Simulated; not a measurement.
# Al: stress in a strained cell

Aim: deform Al (zz strain of -1 %) and compute stress, forces and field gradients with LAPW, PAW and all-electron datasets made for the crystal.

Program: an electronic-structure code. Level of theory: DFT PBE, scalar-relativistic. These are calculated values, not measurements.

## 1. The system as given

Symmetry: Fm-3m, No. 225, cubic system. Conventional cell: a = 4.048 Å, b = 4.048 Å, c = 4.048 Å, α = 90.00°, β = 90.00°, γ = 90.00°. Around Al (site symmetry m-3m) lie 12 Al at 2.86 Å.

As a file:

```
Al
1.0
     0.00000    2.02398    2.02398
     2.02398    0.00000    2.02398
     2.02398    2.02398    0.00000
Al
1
Direct
  0.00000 0.00000 0.00000
```

## 2. The deformed structure

Space group Fm-3m before, I4/mmm after.

## 3. Full-potential LAPW

input.yaml

```yaml
crystal:
  lattice:
    - [0.0, 2.02398, 2.0037402]
    - [2.02398, 0.0, 2.0037402]
    - [2.02398, 2.02398, 0.0]
  atoms:
    - { symbol: Al, position: [0.0, 0.0, 0.0] }
kpoints:
  mp_grid: { grid: [14, 14, 14] }
  band_path:
    path:
      - [0.0, 0.0, 0.0]
      - [0.0, 0.5, 0.5]
      - [0.25, 0.75, 0.5]
      - [0.0, 0.5, 0.0]
      - [0.0, 0.0, 0.0]
      - [0.5, 0.5, 0.0]
      - [0.3775380063, 0.6224619937, 0.0]
      - [-0.3775380063, 0.3775380063, 0.0]
      - [0.0, 0.0, 0.0]
    npoints: 5
scf:
  occupations: { method: fermi_dirac, width: 0.05 }
hamiltonian:
  xc: pbe
  pseudopotentials: { kind: all_electron, lapw: { basis_error: 0.001 } }
output:
  forces: true
  stress: true
  eigenvalues: true
```

Run with:

```sh
> dft run input.yaml --threads 1 --pin off --max-ram 3072MiB --backend cpu --events-out ev --progress --plain --runs-dir out
```

Standard output, cut to the lines that bear on the results:

```text
LAPW: plane waves up to 5.898 Å⁻¹, error target 1.0e-3 eV per atom; small_component_spin mean_spin; Al in spheres of 1.424 Å, 11 of its electrons in bands, Dirac shells []
[...]
Pseudopotentials: kind: all_electron
Pseudopotential: Al, LAPW, valence charge 11, Koelling and Harmon's equation, gaussian nucleus
Functional definition: PBE
[...]
Crystal: 1 atoms, lattice volume = 16.417 Å³
Basis set: ecut = 132.51584155429362 eV, 59 PW (Γ), exchange–correlation at level 2
Bands: 10, of which v1, the nominal top of the filled ones, is band 6 counted from 1 (5 counted from 0)
Symmetry: 16 space group operations
Space group: I4/mmm (ITA 139), of the structure as read, at distance tolerance 2.5e-5 Å
k-points: 244 of 2744
[...]
SCF iter   1: F=—  HF=-6607.542728 eV  |F-HF|=—  |Δ(HF+E_count)|=         —  Δρ=1.12e-2  dr2=1.14e-2  ethr=1.03e-4  ⟨swp⟩=3.3  Hψ=18799  notcnv=0
[...]
SCF iter   5: F=-6607.517558 eV  HF=-6607.517558 eV  |F-HF|=2.00e-9  |Δ(HF+E_count)|=   8.37e-9  Δρ=2.93e-6  dr2=9.00e-10  ethr=8.23e-9  ⟨swp⟩=2.0  Hψ=6730  notcnv=0
[...]
NSCF: frozen V_eff on 41 k-points
SCF converged after 5 iterations
Free energy (F): -6607.517558 eV
[...]
E sigma→0 (E₀):  -6607.515541 eV
Entropy (-TS):   -0.004034 eV (-4.034 meV/atom)
Fermi energy:    9.855290 eV
[...]
--- Forces (eV/Å), atoms counted from 1 ---
  atom   1  Al    -0.00000000    -0.00000000    -0.00000000
[...]
--- Stress (GPa, compression-positive) ---
        0.010427       0.000000       0.000000
        0.000000       0.010427       0.000000
        0.000000       0.000000       0.486068
  P = ⅓ Tr σ = 0.1690 GPa (1.690 kbar)
--- Band table (eV; the first three rows and the last of 244) ---
  k-point 0: bands = ["-93.5560", "-55.0079", "-55.0079", "-55.0075", "-1.2875", "22.4834", "22.4834", "22.5928", "24.0378", "24.0708"]
[...]
```

It took 4.8 s on 1 thread of Intel Xeon Platinum 8488C (Sapphire Rapids), shared host; peak memory 0.28 GiB.

Result: pressure 0.17 GPa; no gap.

## 4. PAW on the default files

input.yaml

```yaml
crystal:
  lattice:
    - [0.0, 2.02398, 2.0037402]
    - [2.02398, 0.0, 2.0037402]
    - [2.02398, 2.02398, 0.0]
  atoms:
    - { symbol: Al, position: [0.0, 0.0, 0.0] }
kpoints:
  mp_grid: { grid: [14, 14, 14] }
scf:
  occupations: { method: fermi_dirac, width: 0.05 }
hamiltonian:
  xc: pbe
  pseudopotentials: { kind: paw }
output:
  forces: true
  stress: true
  eigenvalues: true
  efg: { contact_densities: true }
  write_density: true
  write_potential: true
  elf: true
  volumetric_format: npy
```

Run with:

```sh
> dft run input.yaml --threads 1 --pin off --max-ram 3072MiB --backend cpu --events-out ev --progress --plain --runs-dir out
```

Standard output, cut to the lines that bear on the results:

```text
[...]
Pseudopotentials: kind: paw
Pseudopotential: Al, paw, valence charge 3, recommended cutoff 420 eV (normal)
[... 1 set-up line as earlier in the session ...]
[...]
Crystal: 1 atoms, lattice volume = 16.417 Å³
Basis set: ecut = 420 eV, 331 PW (Γ), exchange–correlation on 40×40×40 points (8 copies of the dense FFT grid, shifted against one another)
Bands: 6, of which v1, the nominal top of the filled ones, is band 2 counted from 1 (1 counted from 0)
[... 2 set-up lines as earlier in the session ...]
k-points: 244 of 2744
[...]
SCF iter   1: F=—  HF=-537.496603 eV  |F-HF|=—  |Δ(HF+E_count)|=         —  Δρ=5.11e-4  dr2=1.63e-5  ethr=1.77e-3  ⟨swp⟩=4.8  Hψ=12735  notcnv=0
[...]
SCF iter   6: F=-537.496662 eV  HF=-537.496662 eV  |F-HF|=1.36e-12  |Δ(HF+E_count)|=  2.61e-12  Δρ=1.46e-7  dr2=4.08e-12  ethr=1.25e-12  ⟨swp⟩=3.5  Hψ=5445  notcnv=0
[...]
SCF converged after 6 iterations
Free energy (F): -537.496662 eV
[...]
E sigma→0 (E₀):  -537.494643 eV
Entropy (-TS):   -0.004038 eV (-4.038 meV/atom)
Fermi energy:    7.969015 eV
[...]
--- Forces (eV/Å), atoms counted from 1 ---
  atom   1  Al    -0.00000000     0.00000000    -0.00000000
[...]
--- Stress (GPa, compression-positive) ---
        0.015460       0.000000       0.000000
        0.000000       0.015460       0.000000
        0.000000       0.000000       0.493478
  P = ⅓ Tr σ = 0.1748 GPa (1.748 kbar)
--- PAW observables at the nuclei: V_zz in 10²¹ V/m², potentials from the cell's mean, atoms counted from 1 ---
  atom   1  Al V_zz =    -0.038013   η = 0.0000   by run symmetry: allowed
            electrostatic potential = -1229.540332 V   contact ρ = 10086.672005 e/Å³
--- Band table (eV; the first three rows and the last of 244) ---
  k-point 0: bands = ["-3.1653", "20.5107", "20.5107", "20.6205", "22.1571", "22.1900"]
[...]
```

Run time: 2 s. Hardware: 1 thread of Intel Xeon Platinum 8488C (Sapphire Rapids), shared host; peak memory 0.36 GiB.

In short: pressure 0.17 GPa; no gap; Vzz Al -0.04 (η = 0.00) (10²¹ V/m²).

The fields are shown in the conventional cell of this run's space group, carried over from its grid by interpolation.

Density in a lattice plane of the grid's cell (edges 2.86 and 4.01 Å, at 0.000 of the third edge), which holds Al.

Ten even steps from '0' (0.06 e/Å³) to '9' (0.22 e/Å³):
```
001368999999986310
113579999899997531
446799998889999764
778999988888999987
888999888888899988
777778888888887777
556667788888776665
444566788888766544
334456788988765443
334456788988765443
334456788988765443
444566788888766544
556667788888776665
777778888888887777
888999888888899988
778999988888999987
446799998889999764
113579999899997531
001368999999986310
000258999999985200
```
Columns run along the first of these edges and rows up along the second, over one cell in 18 and 20 even steps from the bottom left corner. Atoms in the plane (fractional): Al at (0.00, 0.00).

ELF in the same plane.

Ten even steps from '0' (0.03) to '9' (0.64):
```
210036999999963001
000258999999985200
113589999999998531
557899999999999875
778899999999999887
777788899999888777
556677889998877665
444567889998876544
333456789998765433
233456789998765433
333456789998765433
444567889998876544
556677889998877665
777788899999888777
778899999999999887
557899999999999875
113589999999998531
000258999999985200
210036999999963001
330026999999962003
```
Columns run along the first of these edges and rows up along the second, over one cell in 18 and 20 even steps from the bottom left corner. Atoms in the plane (fractional): Al at (0.00, 0.00).

Both are smooth fields of the valence electrons: close to the nuclei they are not physical.

Maxima of ELF outside the ion cores: 0.64 beside Al, off the lines to its neighbours, 1.0 Å from Al; 0.63 on the Al–Al line, 1.1 Å from Al.

## 5. All-electron PAW on datasets made for the crystal

Edit input.yaml of step 4 so:

```diff
@@ -13,3 +13,3 @@
   xc: pbe
-  pseudopotentials: { kind: paw }
+  pseudopotentials: { kind: all_electron, datasets: crystal }
 output:
@@ -19,5 +19 @@
   efg: { contact_densities: true }
-  write_density: true
-  write_potential: true
-  elf: true
-  volumetric_format: npy
```

Run with:

```sh
> dft run input.yaml --threads 1 --pin off --max-ram 3072MiB --backend cpu --events-out ev --progress --plain --runs-dir out
```

Standard output, cut to the lines that bear on the results:

```text
[...]
[... 1 set-up line as earlier in the session ...]
Pseudopotential: Al, paw, valence charge 3, recommended cutoff 140 eV (normal), Koelling and Harmon's equation, gaussian nucleus
[... 1 set-up line as earlier in the session ...]
[...]
Crystal: 1 atoms, lattice volume = 16.417 Å³
Basis set: ecut = 140 eV, 59 PW (Γ), exchange–correlation on 24×24×24 points (8 copies of the dense FFT grid, shifted against one another)
Bands: 6, of which v1, the nominal top of the filled ones, is band 2 counted from 1 (1 counted from 0)
[... 2 set-up lines as earlier in the session ...]
k-points: 244 of 2744
[...]
SCF iter   1: F=—  HF=-6607.491954 eV  |F-HF|=—  |Δ(HF+E_count)|=         —  Δρ=2.13e-2  dr2=6.64e-2  ethr=1.89e-3  ⟨swp⟩=2.7  Hψ=8913  notcnv=0
[...]
In the spheres:  the bands' charges fall short by 6.1e-7 e at most (sound up to 1e-3)
Fermi energy:    9.855229 eV
[...]
  The terms above E_closure are by the made datasets' own strengths, without shells solved beside the bands.
--- Forces (eV/Å), atoms counted from 1 ---
  atom   1  Al     0.00000000     0.00000000    -0.00000000
[...]
--- Stress (GPa, compression-positive) ---
        0.004826       0.000000       0.000000
        0.000000       0.004826       0.000000
        0.000000       0.000000       0.480624
  P = ⅓ Tr σ = 0.1634 GPa (1.634 kbar)
--- PAW observables at the nuclei: V_zz in 10²¹ V/m², potentials from the cell's mean, atoms counted from 1 ---
  atom   1  Al V_zz =    -0.038434   η = 0.0000   by run symmetry: allowed
            electrostatic potential = -1229.450691 V   contact ρ = 10092.814544 e/Å³
--- Band table (eV; the first three rows and the last of 244) ---
  k-point 0: bands = ["-1.2875", "22.4835", "22.4835", "22.5930"]
[...]
```

Run time: 4.4 s. Hardware: 1 thread of Intel Xeon Platinum 8488C (Sapphire Rapids), shared host; peak memory 0.31 GiB.

In short: pressure 0.16 GPa; no gap; Vzz Al -0.04 (η = 0.00) (10²¹ V/m²).

## 6. Side by side

Stress (GPa, compression positive):

```
          method    xx    yy    zz    yz    xz    xy
            LAPW  0.01  0.01  0.49  0.00  0.00  0.00
             PAW  0.02  0.02  0.49  0.00  0.00  0.00
crystal datasets  0.00  0.00  0.48  0.00  0.00  0.00
```

```
          method  pressure (GPa)  Vzz Al (10²¹ V/m²)  SCF cycles, all passes
            LAPW            0.17                   –                       5
             PAW            0.17               -0.04                       6
crystal datasets            0.16               -0.04                       5
```

## 7. Summary of results

| quantity | value |
| --- | --- |
| pressure | LAPW 0.17, PAW 0.17, crystal datasets 0.16 GPa |
| largest shear or deviatoric stress (LAPW) | 0.32 GPa |

What this shows: The largest part of the stress beyond the pressure is 0.32 GPa in size, in the zz component. No run of the undeformed cell stands beside it, so the pressure holds what the given cell had before the change. PAW: stress within 0.01 GPa of LAPW. Crystal datasets: stress within 0.01 GPa of LAPW.
